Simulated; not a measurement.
**Excited configurations of Kr⁺**

How tightly is the outer electron of Kr⁺ held in higher orbitals? Ground state, ion and excited configurations are run in turn.

Program: a radial shooting solver on a logarithmic mesh, Libxc functionals. Level of theory: non-relativistic Kohn-Sham, PBE, spin-unpolarised, spherical densities, point nucleus. These are calculated values, not measurements, unless marked.

**1. The system**

* element: krypton (Z = 36)
* charge: +1
* electrons: 35
* configuration: [Ar] 3d10 4s2 4p5

Outer shells as boxes (Hund's rule):

Kr⁺
```
[Ar] core
3d [↑↓][↑↓][↑↓][↑↓][↑↓]
4s [↑↓]
4p [↑↓][↑↓][↑ ]
```

**2. Ground configuration: [Ar] 3d10 4s2 4p5**

Settings of this run:

```text
Z 36
configuration [Ar] 3d10 4s2 4p5
relativity non-relativistic
functional pbe,pbe
spin unpolarised
nucleus point
```

**3. The ion: [Ar] 3d10 4s2 4p4**

Settings of this run:

```text
Z 36
configuration [Ar] 3d10 4s2 4p4
relativity non-relativistic
functional pbe,pbe
spin unpolarised
nucleus point
```

**4. Outer electron in 4d: [Ar] 3d10 4s2 4p4 4d1**

Settings of this run:

```text
Z 36
configuration [Ar] 3d10 4s2 4p4 4d1
relativity non-relativistic
functional pbe,pbe
spin unpolarised
nucleus point
```

**5. Outer electron in 5s: [Ar] 3d10 4s2 4p4 5s1**

Settings of this run:

```text
Z 36
configuration [Ar] 3d10 4s2 4p4 5s1
relativity non-relativistic
functional pbe,pbe
spin unpolarised
nucleus point
```

**6. Outer electron in 5d: [Ar] 3d10 4s2 4p4 5d1**

Settings of this run:

```text
Z 36
configuration [Ar] 3d10 4s2 4p4 5d1
relativity non-relativistic
functional pbe,pbe
spin unpolarised
nucleus point
```

**7. Outer electron in 5f: [Ar] 3d10 4s2 4p4 5f1**

Settings of this run:

```text
Z 36
configuration [Ar] 3d10 4s2 4p4 5f1
relativity non-relativistic
functional pbe,pbe
spin unpolarised
nucleus point
```

**8. Outer electron in 6s: [Ar] 3d10 4s2 4p4 6s1**

Settings of this run:

```text
Z 36
configuration [Ar] 3d10 4s2 4p4 6s1
relativity non-relativistic
functional pbe,pbe
spin unpolarised
nucleus point
```

**9. Outer electron in 6f: [Ar] 3d10 4s2 4p4 6f1**

Settings of this run:

```text
Z 36
configuration [Ar] 3d10 4s2 4p4 6f1
relativity non-relativistic
functional pbe,pbe
spin unpolarised
nucleus point
```

**10. Outer electron in 7s: [Ar] 3d10 4s2 4p4 7s1**

Settings of this run:

```text
Z 36
configuration [Ar] 3d10 4s2 4p4 7s1
relativity non-relativistic
functional pbe,pbe
spin unpolarised
nucleus point
```

**11. Outer electron in 7d: [Ar] 3d10 4s2 4p4 7d1**

Settings of this run:

```text
Z 36
configuration [Ar] 3d10 4s2 4p4 7d1
relativity non-relativistic
functional pbe,pbe
spin unpolarised
nucleus point
```

**12. Outer electron in 7f: [Ar] 3d10 4s2 4p4 7f1**

Settings of this run:

```text
Z 36
configuration [Ar] 3d10 4s2 4p4 7f1
relativity non-relativistic
functional pbe,pbe
spin unpolarised
nucleus point
```

Before running it: what results should come out? Wanted: for each run, outer orbital; excitation; binding; n*; quantum defect; <r>.

As calculated:

```tsv
outer orbital	excitation (eV)	binding (eV)	n*	quantum defect	<r> (bohr)
4d	16.452	8.712	2.499	1.501	3.323
5s	15.090	10.074	2.324	2.676	4.245
5d	20.635	4.529	3.466	1.534	7.890
5f	22.766	2.399	4.763	0.237	14.51
6s	20.086	5.078	3.274	2.726	8.369
6f	23.449	1.715	5.633	0.367	21.84
7s	22.105	3.060	4.217	2.783	13.88
7d	23.238	1.926	5.316	1.684	20.76
7f	23.887	1.278	6.526	0.474	30.62
```

**Reading.** Binding is E(ion) − E, and n* = 2/√(2·binding) in atomic units. The Δ-SCF energy to the ion that was run is 25.164 eV (NIST's first ionisation energy, to the ion's ground state: 24.360 eV, measured). Mean quantum defects: d 1.57, s 2.73, f 0.36. They fall with l, since high-l orbitals stay out of the core. Self-interaction in the functional shifts them, so they are the method's values and not measured ones. Spin polarisation and multiplet splitting are left out, so open shells lie too high by an amount that depends on their filling.

**Sources of the measured values.**

NIST reports: ionisation energy of Kr⁺ 24.3598 eV.

Time and hardware: 11 timed runs behind this took 0.08 to 0.13 s of wall time each (median 0.1 s), on one thread (processor not recorded).
